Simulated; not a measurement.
# AlOs: biaxial against axial strain

Aim: for AlOs, map the energy over biaxial and axial strain.

Method: DFT PBEsol, scalar-relativistic, plane waves, PAW.

### Step 1. The starting structure

It takes space group Pm-3m (No. 221, cubic). The conventional cell has a = 2.998 Å, b = 2.998 Å, c = 2.998 Å, α = 90.00°, β = 90.00°, γ = 90.00°. Around Al (site symmetry m-3m) lie 8 Os at 2.60 Å. Os (site symmetry m-3m) has 8 Al at 2.60 Å as nearest neighbours.

As a file:

```cif
data_structure
_symmetry_space_group_name_H-M 'P 1'
_symmetry_Int_Tables_number 1
_cell_length_a 2.9979
_cell_length_b 2.9979
_cell_length_c 2.9979
_cell_angle_alpha 90.000
_cell_angle_beta 90.000
_cell_angle_gamma 90.000
_cell_volume 26.94
loop_
_atom_site_label
_atom_site_type_symbol
_atom_site_fract_x
_atom_site_fract_y
_atom_site_fract_z
_atom_site_occupancy
Al1 Al 0.00000 0.00000 0.00000 1
Os1 Os 0.50000 0.50000 0.50000 1
```

Source of the structure: the Materials Project (structure only).

### Step 2. Quick check of gap, pressure and forces

Contents of input.yaml:

```yaml
crystal:
  lattice:
    - [2.99791198, 0.0, 0.0]
    - [0.0, 2.99791198, 0.0]
    - [0.0, 0.0, 2.99791198]
  atoms:
    - { symbol: Al, position: [0.0, 0.0, 0.0] }
    - { symbol: Os, position: [0.5, 0.5, 0.5] }
basis:
  ecutwfc: 420
kpoints:
  mp_grid: { grid: [6, 6, 6] }
hamiltonian:
  xc: pbesol
scf:
  occupations: { method: gaussian, width: 0.1 }
output:
  forces: true
  stress: true
  eigenvalues: true
```

The program printed, shortened:

```text
[...]
SCF converged after 6 iterations
Free energy (F): -11776.352113 eV
[...]
E sigma→0 (E₀):  -11776.347544 eV
Entropy (-TS):   -0.009138 eV (-4.569 meV/atom)
Fermi energy:    17.493923 eV
[...]
--- Forces (eV/Å), atoms counted from 1 ---
  atom   1  Al    -0.00000000     0.00000000    -0.00000000
  atom   2  Os     0.00000000    -0.00000000     0.00000000
[...]
--- Stress (GPa, compression-positive) ---
       -1.542838      -0.000000       0.000000
       -0.000000      -1.542838       0.000000
        0.000000       0.000000      -1.542838
  P = ⅓ Tr σ = -1.5428 GPa (-15.428 kbar)
--- Band table (eV; the first three rows and the last of 20) ---
  k-point 0: bands = ["-67.6949", "-27.0746", "-27.0746", "-27.0746", "6.5373", "13.3033", "13.3033", "17.9103", "17.9103", "17.9103", "23.0086", "23.0086", "23.0086", "28.9420"]
[...]
```

Wall time 0.68 s (1 thread of an Arm CPU, shared host); peak memory 0.26 GiB.

No relaxation comes first: the listed cell is the starting point.

### Step 3. The reference: the undisturbed cell on the scan's mesh

Edit input.yaml of step 2 so:

```diff
@@ -11,3 +11,3 @@
 kpoints:
-  mp_grid: { grid: [6, 6, 6] }
+  mp_grid: { grid: [16, 16, 16] }
 hamiltonian:
@@ -15,3 +15,3 @@
 scf:
-  occupations: { method: gaussian, width: 0.1 }
+  occupations: { method: gaussian, width: 0.15 }
 output:
```

The program printed, shortened:

```text
Warning: RAYON_NUM_THREADS=1 ignored (pool sized by the plan → 1); use --threads N
[...]
Pseudopotentials: kind: paw
Pseudopotential: Al, paw, valence charge 3, recommended cutoff 420 eV (normal), Al.paw
Pseudopotential: Os, paw, valence charge 16, recommended cutoff 420 eV (normal), Os.paw
Functional definition: PBEsol
[...]
Crystal: 2 atoms, lattice volume = 26.944 Å³
Basis set: ecut = 420 eV, 515 PW (Γ), exchange–correlation on 48×48×48 points (8 copies of the dense FFT grid, shifted against one another)
Bands: 14, of which v1, the nominal top of the filled ones, is band 10 counted from 1 (9 counted from 0)
Symmetry: 48 space group operations
Space group: Pm-3m (ITA 221), of the structure as read, at distance tolerance 3.0e-5 Å
k-points: 165 of 4096
[...]
SCF iter   1: F=—  HF=-11776.318846 eV  |F-HF|=—  |Δ(HF+E_count)|=         —  Δρ=5.67e-3  dr2=5.70e-3  ethr=1.77e-3  ⟨swp⟩=4.2  Hψ=10773  notcnv=0
[...]
SCF iter   6: F=-11776.317766 eV  HF=-11776.317766 eV  |F-HF|=3.64e-12  |Δ(HF+E_count)|=  6.20e-10  Δρ=1.74e-7  dr2=1.38e-12  ethr=1.19e-11  ⟨swp⟩=2.0  Hψ=7501  notcnv=0
[...]
SCF converged after 6 iterations
Free energy (F): -11776.317766 eV
[...]
E sigma→0 (E₀):  -11776.310206 eV
Entropy (-TS):   -0.015120 eV (-7.560 meV/atom)
Fermi energy:    17.471459 eV
[...]
--- Forces (eV/Å), atoms counted from 1 ---
  atom   1  Al    -0.00000000     0.00000000    -0.00000000
  atom   2  Os     0.00000000    -0.00000000     0.00000000
[...]
--- Stress (GPa, compression-positive) ---
       -1.211367       0.000000       0.000000
        0.000000      -1.211367       0.000000
       -0.000000       0.000000      -1.211367
  P = ⅓ Tr σ = -1.2114 GPa (-12.114 kbar)
--- Band table (eV; the first three rows and the last of 165) ---
  k-point 0: bands = ["-67.7369", "-27.1149", "-27.1149", "-27.1149", "6.5405", "13.2725", "13.2725", "17.8862", "17.8862", "17.8862", "23.0198", "23.0198", "23.0198", "28.9457"]
[...]
```

It took 2.5 s on 1 thread of an Arm CPU, shared host; peak memory 0.33 GiB.

Reference values: F = -11776.3178 eV; pressure -1.21 GPa; largest force 0.000 eV/Å; gap on the mesh none (metal).

### Step 4. Setting up biaxial against axial strain

The cell is strained by p along both x and y and by q along z, with fractional coordinates fixed.

### Step 5. At p = -0.080, q = -0.080

Edit input.yaml of step 3 so:

```diff
@@ -2,5 +2,5 @@
   lattice:
-    - [2.99791198, 0.0, 0.0]
-    - [0.0, 2.99791198, 0.0]
-    - [0.0, 0.0, 2.99791198]
+    - [2.7580790216, 0.0, 0.0]
+    - [0.0, 2.7580790216, 0.0]
+    - [0.0, 0.0, 2.7580790216]
   atoms:
```

The program printed, shortened:

```text
Warning: RAYON_NUM_THREADS=1 ignored (pool sized by the plan → 1); use --threads N
[...]
[... 4 set-up lines as earlier in the session ...]
[...]
Crystal: 2 atoms, lattice volume = 20.981 Å³
Basis set: ecut = 420 eV, 437 PW (Γ), exchange–correlation on 40×40×40 points (8 copies of the dense FFT grid, shifted against one another)
Bands: 14, of which v1, the nominal top of the filled ones, is band 10 counted from 1 (9 counted from 0)
[... 1 set-up line as earlier in the session ...]
Space group: Pm-3m (ITA 221), of the structure as read, at distance tolerance 2.8e-5 Å
k-points: 165 of 4096
[...]
SCF iter   1: F=—  HF=-11774.788965 eV  |F-HF|=—  |Δ(HF+E_count)|=         —  Δρ=1.20e-2  dr2=1.63e-2  ethr=1.77e-3  ⟨swp⟩=5.1  Hψ=11977  notcnv=0
[...]
SCF iter   6: F=-11774.783441 eV  HF=-11774.783441 eV  |F-HF|=5.11e-10  |Δ(HF+E_count)|=   9.27e-9  Δρ=2.24e-6  dr2=8.15e-10  ethr=4.58e-10  ⟨swp⟩=3.6  Hψ=9484  notcnv=0
[...]
SCF converged after 6 iterations
Free energy (F): -11774.783441 eV
[...]
E sigma→0 (E₀):  -11774.778650 eV
Entropy (-TS):   -0.009581 eV (-4.791 meV/atom)
Fermi energy:    23.397895 eV
[...]
--- Forces (eV/Å), atoms counted from 1 ---
  atom   1  Al    -0.00000000     0.00000000    -0.00000000
  atom   2  Os     0.00000000     0.00000000    -0.00000000
[...]
--- Stress (GPa, compression-positive) ---
      104.806936       0.000000      -0.000000
        0.000000     104.806936       0.000000
        0.000000       0.000000     104.806936
  P = ⅓ Tr σ = 104.8069 GPa (1048.069 kbar)
--- Band table (eV; the first three rows and the last of 165) ---
  k-point 0: bands = ["-61.8436", "-21.2542", "-21.2542", "-21.2542", "10.5283", "17.3439", "17.3439", "23.9894", "23.9894", "23.9894", "30.1378", "30.1378", "30.1378", "36.3131"]
[...]
```

It took 2.1 s on 1 thread of an Arm CPU, shared host; peak memory 0.32 GiB.

### Step 6. Point p = -0.080, q = 0.000

Edit input.yaml of step 5 so:

```diff
@@ -4,3 +4,3 @@
     - [0.0, 2.7580790216, 0.0]
-    - [0.0, 0.0, 2.7580790216]
+    - [0.0, 0.0, 2.99791198]
   atoms:
```

The program printed, shortened:

```text
[...]
SCF converged after 6 iterations
Free energy (F): -11775.598219 eV
[...]
E sigma→0 (E₀):  -11775.592087 eV
Entropy (-TS):   -0.012263 eV (-6.132 meV/atom)
Fermi energy:    21.330257 eV
[...]
--- Forces (eV/Å), atoms counted from 1 ---
  atom   1  Al    -0.00000000     0.00000000     0.00000000
  atom   2  Os     0.00000000    -0.00000000     0.00000000
[...]
--- Stress (GPa, compression-positive) ---
       66.980310       0.000000       0.000000
        0.000000      66.980310       0.000000
        0.000000       0.000000      43.790471
  P = ⅓ Tr σ = 59.2504 GPa (592.504 kbar)
--- Band table (eV; the first three rows and the last of 405) ---
  k-point 0: bands = ["-63.9382", "-23.4535", "-23.2687", "-23.2687", "9.0612", "15.8284", "15.9133", "21.5924", "21.5924", "22.4103", "25.8010", "28.5367", "28.5367", "33.1477"]
[...]
```

It took 5.2 s on 1 thread of an Arm CPU, shared host; peak memory 0.39 GiB.

### Step 7. p = -0.080, q = 0.080

Edit input.yaml of step 6 so:

```diff
@@ -4,3 +4,3 @@
     - [0.0, 2.7580790216, 0.0]
-    - [0.0, 0.0, 2.99791198]
+    - [0.0, 0.0, 3.2377449384]
   atoms:
```

The program printed, shortened:

```text
[...]
SCF converged after 6 iterations
Free energy (F): -11775.876589 eV
[...]
E sigma→0 (E₀):  -11775.870594 eV
Entropy (-TS):   -0.011990 eV (-5.995 meV/atom)
Fermi energy:    19.655861 eV
[...]
--- Forces (eV/Å), atoms counted from 1 ---
  atom   1  Al    -0.00000000    -0.00000000     0.00000000
  atom   2  Os     0.00000000     0.00000000     0.00000000
[...]
--- Stress (GPa, compression-positive) ---
       40.282007       0.000000       0.000000
        0.000000      40.282007       0.000000
        0.000000       0.000000       8.465688
  P = ⅓ Tr σ = 29.6766 GPa (296.766 kbar)
--- Band table (eV; the first three rows and the last of 405) ---
  k-point 0: bands = ["-65.7156", "-25.2706", "-24.9825", "-24.9825", "7.8284", "14.4439", "14.6529", "19.7106", "19.7106", "21.0112", "22.2925", "27.1811", "27.1811", "30.5648"]
[...]
```

Run time: 5.2 s. Hardware: 1 thread of an Arm CPU, shared host; peak memory 0.39 GiB.

### Step 8. p = 0.000, q = -0.080

Edit input.yaml of step 7 so:

```diff
@@ -2,5 +2,5 @@
   lattice:
-    - [2.7580790216, 0.0, 0.0]
-    - [0.0, 2.7580790216, 0.0]
-    - [0.0, 0.0, 3.2377449384]
+    - [2.99791198, 0.0, 0.0]
+    - [0.0, 2.99791198, 0.0]
+    - [0.0, 0.0, 2.7580790216]
   atoms:
```

The program printed, shortened:

```text
Warning: RAYON_NUM_THREADS=1 ignored (pool sized by the plan → 1); use --threads N
[...]
[... 4 set-up lines as earlier in the session ...]
[...]
Crystal: 2 atoms, lattice volume = 24.788 Å³
Basis set: ecut = 420 eV, 489 PW (Γ), exchange–correlation on 48×48×40 points (8 copies of the dense FFT grid, shifted against one another)
Bands: 14, of which v1, the nominal top of the filled ones, is band 10 counted from 1 (9 counted from 0)
Symmetry: 16 space group operations
Space group: P4/mmm (ITA 123), of the structure as read, at distance tolerance 2.9e-5 Å
k-points: 405 of 4096
[...]
SCF iter   1: F=—  HF=-11776.095092 eV  |F-HF|=—  |Δ(HF+E_count)|=         —  Δρ=7.30e-3  dr2=9.49e-3  ethr=1.77e-3  ⟨swp⟩=4.7  Hψ=27288  notcnv=0
[...]
SCF iter   6: F=-11776.092648 eV  HF=-11776.092648 eV  |F-HF|=3.09e-11  |Δ(HF+E_count)|=   1.36e-9  Δρ=1.32e-6  dr2=1.37e-10  ethr=9.00e-11  ⟨swp⟩=2.9  Hψ=20080  notcnv=0
[...]
SCF converged after 6 iterations
Free energy (F): -11776.092648 eV
[...]
E sigma→0 (E₀):  -11776.085897 eV
Entropy (-TS):   -0.013502 eV (-6.751 meV/atom)
Fermi energy:    19.357232 eV
[...]
--- Forces (eV/Å), atoms counted from 1 ---
  atom   1  Al    -0.00000000     0.00000000     0.00000000
  atom   2  Os     0.00000000     0.00000000     0.00000000
[...]
--- Stress (GPa, compression-positive) ---
       17.714803       0.000000       0.000000
        0.000000      17.714803       0.000000
        0.000000       0.000000      38.837129
  P = ⅓ Tr σ = 24.7556 GPa (247.556 kbar)
--- Band table (eV; the first three rows and the last of 405) ---
  k-point 0: bands = ["-65.9065", "-25.3409", "-25.3409", "-25.1808", "7.7375", "14.4911", "14.5289", "19.2621", "20.1068", "20.1068", "24.3269", "24.3269", "27.1165", "30.4569"]
[...]
```

Run time: 5.5 s. Hardware: 1 thread of an Arm CPU, shared host; peak memory 0.39 GiB.

### Step 9. At p = 0.000, q = 0.080

Edit input.yaml of step 8 so:

```diff
@@ -4,3 +4,3 @@
     - [0.0, 2.99791198, 0.0]
-    - [0.0, 0.0, 2.7580790216]
+    - [0.0, 0.0, 3.2377449384]
   atoms:
```

The program printed, shortened:

```text
[...]
SCF converged after 6 iterations
Free energy (F): -11776.140798 eV
[...]
E sigma→0 (E₀):  -11776.132296 eV
Entropy (-TS):   -0.017004 eV (-8.502 meV/atom)
Fermi energy:    15.956915 eV
[...]
--- Forces (eV/Å), atoms counted from 1 ---
  atom   1  Al     0.00000000    -0.00000000     0.00000000
  atom   2  Os     0.00000000     0.00000000     0.00000000
[...]
--- Stress (GPa, compression-positive) ---
      -13.298742       0.000000       0.000000
        0.000000     -13.298742       0.000000
        0.000000       0.000000     -22.971926
  P = ⅓ Tr σ = -16.5231 GPa (-165.231 kbar)
--- Band table (eV; the first three rows and the last of 405) ---
  k-point 0: bands = ["-69.2914", "-28.7122", "-28.6252", "-28.6252", "5.5319", "12.1206", "12.1665", "16.1406", "16.1406", "16.6658", "19.7291", "21.9056", "21.9056", "26.5062"]
[...]
```

Run time: 6.2 s. Hardware: 1 thread of an Arm CPU, shared host; peak memory 0.41 GiB.

### Step 10. At p = 0.080, q = -0.080

Edit input.yaml of step 9 so:

```diff
@@ -2,5 +2,5 @@
   lattice:
-    - [2.99791198, 0.0, 0.0]
-    - [0.0, 2.99791198, 0.0]
-    - [0.0, 0.0, 3.2377449384]
+    - [3.2377449384, 0.0, 0.0]
+    - [0.0, 3.2377449384, 0.0]
+    - [0.0, 0.0, 2.7580790216]
   atoms:
```

The program printed, shortened:

```text
[...]
SCF converged after 6 iterations
Free energy (F): -11775.965648 eV
[...]
E sigma→0 (E₀):  -11775.957650 eV
Entropy (-TS):   -0.015996 eV (-7.998 meV/atom)
Fermi energy:    16.299308 eV
[...]
--- Forces (eV/Å), atoms counted from 1 ---
  atom   1  Al    -0.00000000    -0.00000000     0.00000000
  atom   2  Os     0.00000000     0.00000000     0.00000000
[...]
--- Stress (GPa, compression-positive) ---
      -21.575890       0.000000       0.000000
        0.000000     -21.575890       0.000000
        0.000000       0.000000       5.879492
  P = ⅓ Tr σ = -12.4241 GPa (-124.241 kbar)
--- Band table (eV; the first three rows and the last of 405) ---
  k-point 0: bands = ["-69.1658", "-28.5892", "-28.5892", "-28.3461", "5.6068", "12.0195", "12.2289", "15.6324", "17.0390", "17.0390", "19.7847", "19.7847", "24.8139", "25.0527"]
[...]
```

Run time: 6 s. Hardware: 1 thread of an Arm CPU, shared host; peak memory 0.41 GiB.

### Step 11. p = 0.080, q = 0.000

Edit input.yaml of step 10 so:

```diff
@@ -4,3 +4,3 @@
     - [0.0, 3.2377449384, 0.0]
-    - [0.0, 0.0, 2.7580790216]
+    - [0.0, 0.0, 2.99791198]
   atoms:
```

The program printed, shortened:

```text
[...]
SCF converged after 6 iterations
Free energy (F): -11775.811801 eV
[...]
E sigma→0 (E₀):  -11775.802367 eV
Entropy (-TS):   -0.018868 eV (-9.434 meV/atom)
Fermi energy:    14.504553 eV
[...]
--- Forces (eV/Å), atoms counted from 1 ---
  atom   1  Al    -0.00000000    -0.00000000     0.00000000
  atom   2  Os     0.00000000     0.00000000     0.00000000
[...]
--- Stress (GPa, compression-positive) ---
      -30.172765       0.000000       0.000000
        0.000000     -30.172765       0.000000
        0.000000       0.000000     -21.944136
  P = ⅓ Tr σ = -27.4299 GPa (-274.299 kbar)
--- Band table (eV; the first three rows and the last of 405) ---
  k-point 0: bands = ["-70.7526", "-30.1305", "-30.1305", "-30.0572", "4.6106", "11.0718", "11.1241", "14.4470", "14.9888", "14.9888", "18.7022", "18.7022", "20.8990", "23.9939"]
[...]
```

It took 6.4 s on 1 thread of an Arm CPU, shared host; peak memory 0.42 GiB.

### Step 12. At p = 0.080, q = 0.080

Edit input.yaml of step 11 so:

```diff
@@ -4,3 +4,3 @@
     - [0.0, 3.2377449384, 0.0]
-    - [0.0, 0.0, 2.99791198]
+    - [0.0, 0.0, 3.2377449384]
   atoms:
```

The program printed, shortened:

```text
[...]
SCF converged after 6 iterations
Free energy (F): -11775.353257 eV
[...]
E sigma→0 (E₀):  -11775.342283 eV
Entropy (-TS):   -0.021947 eV (-10.974 meV/atom)
Fermi energy:    13.114955 eV
[...]
--- Forces (eV/Å), atoms counted from 1 ---
  atom   1  Al    -0.00000000    -0.00000000    -0.00000000
  atom   2  Os     0.00000000     0.00000000     0.00000000
[...]
--- Stress (GPa, compression-positive) ---
      -34.931786       0.000000       0.000000
        0.000000     -34.931786       0.000000
        0.000000       0.000000     -34.931786
  P = ⅓ Tr σ = -34.9318 GPa (-349.318 kbar)
--- Band table (eV; the first three rows and the last of 165) ---
  k-point 0: bands = ["-72.1124", "-31.4623", "-31.4623", "-31.4623", "3.7691", "10.1420", "10.1420", "13.3746", "13.3746", "13.3746", "17.7747", "17.7747", "17.7747", "22.5637"]
[...]
```

It took 2.8 s on 1 thread of an Arm CPU, shared host; peak memory 0.34 GiB.

### Step 13. At p = -0.080, q = -0.040

Edit input.yaml of step 12 so:

```diff
@@ -2,5 +2,5 @@
   lattice:
-    - [3.2377449384, 0.0, 0.0]
-    - [0.0, 3.2377449384, 0.0]
-    - [0.0, 0.0, 3.2377449384]
+    - [2.7580790216, 0.0, 0.0]
+    - [0.0, 2.7580790216, 0.0]
+    - [0.0, 0.0, 2.8779955008]
   atoms:
```

The program printed, shortened:

```text
Warning: RAYON_NUM_THREADS=1 ignored (pool sized by the plan → 1); use --threads N
[...]
[... 4 set-up lines as earlier in the session ...]
[...]
Crystal: 2 atoms, lattice volume = 21.893 Å³
Basis set: ecut = 420 eV, 437 PW (Γ), exchange–correlation on 40×40×40 points (8 copies of the dense FFT grid, shifted against one another)
Bands: 14, of which v1, the nominal top of the filled ones, is band 10 counted from 1 (9 counted from 0)
[... 1 set-up line as earlier in the session ...]
Space group: P4/mmm (ITA 123), of the structure as read, at distance tolerance 2.8e-5 Å
k-points: 405 of 4096
[...]
SCF iter   1: F=—  HF=-11775.281428 eV  |F-HF|=—  |Δ(HF+E_count)|=         —  Δρ=1.05e-2  dr2=1.45e-2  ethr=1.77e-3  ⟨swp⟩=5.1  Hψ=29245  notcnv=0
[...]
SCF iter   6: F=-11775.276810 eV  HF=-11775.276810 eV  |F-HF|=1.29e-10  |Δ(HF+E_count)|=   3.82e-9  Δρ=2.06e-6  dr2=4.07e-10  ethr=1.89e-10  ⟨swp⟩=3.3  Hψ=23530  notcnv=0
[...]
SCF converged after 6 iterations
Free energy (F): -11775.276810 eV
[...]
E sigma→0 (E₀):  -11775.271119 eV
Entropy (-TS):   -0.011382 eV (-5.691 meV/atom)
Fermi energy:    22.305837 eV
[...]
--- Forces (eV/Å), atoms counted from 1 ---
  atom   1  Al     0.00000000     0.00000000     0.00000000
  atom   2  Os     0.00000000     0.00000000     0.00000000
[...]
--- Stress (GPa, compression-positive) ---
       84.140801       0.000000       0.000000
        0.000000      84.140801       0.000000
        0.000000       0.000000      70.212770
  P = ⅓ Tr σ = 79.4981 GPa (794.981 kbar)
--- Band table (eV; the first three rows and the last of 405) ---
  k-point 0: bands = ["-62.9359", "-22.4101", "-22.3043", "-22.3043", "9.7611", "16.5708", "16.6044", "22.7143", "22.7143", "23.1750", "27.8506", "29.3025", "29.3025", "34.6474"]
[...]
```

Run time: 5 s. Hardware: 1 thread of an Arm CPU, shared host; peak memory 0.38 GiB.

### Step 14. At p = -0.080, q = 0.040

Edit input.yaml of step 13 so:

```diff
@@ -4,3 +4,3 @@
     - [0.0, 2.7580790216, 0.0]
-    - [0.0, 0.0, 2.8779955008]
+    - [0.0, 0.0, 3.1178284592]
   atoms:
```

The program printed, shortened:

```text
Warning: RAYON_NUM_THREADS=1 ignored (pool sized by the plan → 1); use --threads N
[...]
[... 4 set-up lines as earlier in the session ...]
[...]
Crystal: 2 atoms, lattice volume = 23.717 Å³
Basis set: ecut = 420 eV, 479 PW (Γ), exchange–correlation on 40×40×48 points (8 copies of the dense FFT grid, shifted against one another)
Bands: 14, of which v1, the nominal top of the filled ones, is band 10 counted from 1 (9 counted from 0)
[... 2 set-up lines as earlier in the session ...]
k-points: 405 of 4096
[...]
SCF iter   1: F=—  HF=-11775.790363 eV  |F-HF|=—  |Δ(HF+E_count)|=         —  Δρ=7.14e-3  dr2=1.08e-2  ethr=1.77e-3  ⟨swp⟩=4.9  Hψ=27980  notcnv=0
[...]
SCF iter   6: F=-11775.787350 eV  HF=-11775.787350 eV  |F-HF|=4.53e-10  |Δ(HF+E_count)|=   1.56e-8  Δρ=2.72e-6  dr2=9.78e-10  ethr=2.74e-10  ⟨swp⟩=3.2  Hψ=23172  notcnv=0
[...]
SCF converged after 6 iterations
Free energy (F): -11775.787350 eV
[...]
E sigma→0 (E₀):  -11775.780989 eV
Entropy (-TS):   -0.012720 eV (-6.360 meV/atom)
Fermi energy:    20.458106 eV
[...]
--- Forces (eV/Å), atoms counted from 1 ---
  atom   1  Al    -0.00000000     0.00000000     0.00000000
  atom   2  Os    -0.00000000    -0.00000000     0.00000000
[...]
--- Stress (GPa, compression-positive) ---
       52.608213       0.000000       0.000000
        0.000000      52.608213       0.000000
        0.000000       0.000000      23.612236
  P = ⅓ Tr σ = 42.9429 GPa (429.429 kbar)
--- Band table (eV; the first three rows and the last of 405) ---
  k-point 0: bands = ["-64.8614", "-24.4024", "-24.1581", "-24.1581", "8.4194", "15.1184", "15.2653", "20.5982", "20.5982", "21.6906", "23.9578", "27.8318", "27.8318", "31.7928"]
[...]
```

Wall time 5.3 s (1 thread of an Arm CPU, shared host); peak memory 0.39 GiB.

### Step 15. p = -0.040, q = -0.080

Edit input.yaml of step 14 so:

```diff
@@ -2,5 +2,5 @@
   lattice:
-    - [2.7580790216, 0.0, 0.0]
-    - [0.0, 2.7580790216, 0.0]
-    - [0.0, 0.0, 3.1178284592]
+    - [2.8779955008, 0.0, 0.0]
+    - [0.0, 2.8779955008, 0.0]
+    - [0.0, 0.0, 2.7580790216]
   atoms:
```

The program printed, shortened:

```text
[...]
SCF converged after 6 iterations
Free energy (F): -11775.679482 eV
[...]
E sigma→0 (E₀):  -11775.673360 eV
Entropy (-TS):   -0.012243 eV (-6.122 meV/atom)
Fermi energy:    21.238942 eV
[...]
--- Forces (eV/Å), atoms counted from 1 ---
  atom   1  Al     0.00000000     0.00000000     0.00000000
  atom   2  Os     0.00000000    -0.00000000    -0.00000000
[...]
--- Stress (GPa, compression-positive) ---
       52.930636      -0.000000      -0.000000
       -0.000000      52.930636      -0.000000
       -0.000000      -0.000000      66.394358
  P = ⅓ Tr σ = 57.4185 GPa (574.185 kbar)
--- Band table (eV; the first three rows and the last of 405) ---
  k-point 0: bands = ["-63.9917", "-23.4242", "-23.4242", "-23.3237", "9.0333", "15.8608", "15.8645", "21.4584", "21.9278", "21.9278", "27.0491", "27.0491", "28.5169", "33.2923"]
[...]
```

Wall time 4.9 s (1 thread of an Arm CPU, shared host); peak memory 0.38 GiB.

### Step 16. p = -0.040, q = 0.000

Edit input.yaml of step 15 so:

```diff
@@ -4,3 +4,3 @@
     - [0.0, 2.8779955008, 0.0]
-    - [0.0, 0.0, 2.7580790216]
+    - [0.0, 0.0, 2.99791198]
   atoms:
```

The program printed, shortened:

```text
[...]
SCF converged after 6 iterations
Free energy (F): -11776.167471 eV
[...]
E sigma→0 (E₀):  -11776.160590 eV
Entropy (-TS):   -0.013762 eV (-6.881 meV/atom)
Fermi energy:    19.269180 eV
[...]
--- Forces (eV/Å), atoms counted from 1 ---
  atom   1  Al    -0.00000000     0.00000000     0.00000000
  atom   2  Os     0.00000000     0.00000000     0.00000000
[...]
--- Stress (GPa, compression-positive) ---
       26.064361       0.000000       0.000000
        0.000000      26.064361       0.000000
        0.000000       0.000000      17.118778
  P = ⅓ Tr σ = 23.0825 GPa (230.825 kbar)
--- Band table (eV; the first three rows and the last of 405) ---
  k-point 0: bands = ["-65.9509", "-25.3872", "-25.3151", "-25.3151", "7.7120", "14.4991", "14.5218", "19.6187", "19.6187", "19.9856", "24.3089", "25.6050", "25.6050", "30.9729"]
[...]
```

It took 5.2 s on 1 thread of an Arm CPU, shared host; peak memory 0.39 GiB.

(Continued in part 2 of 2.)
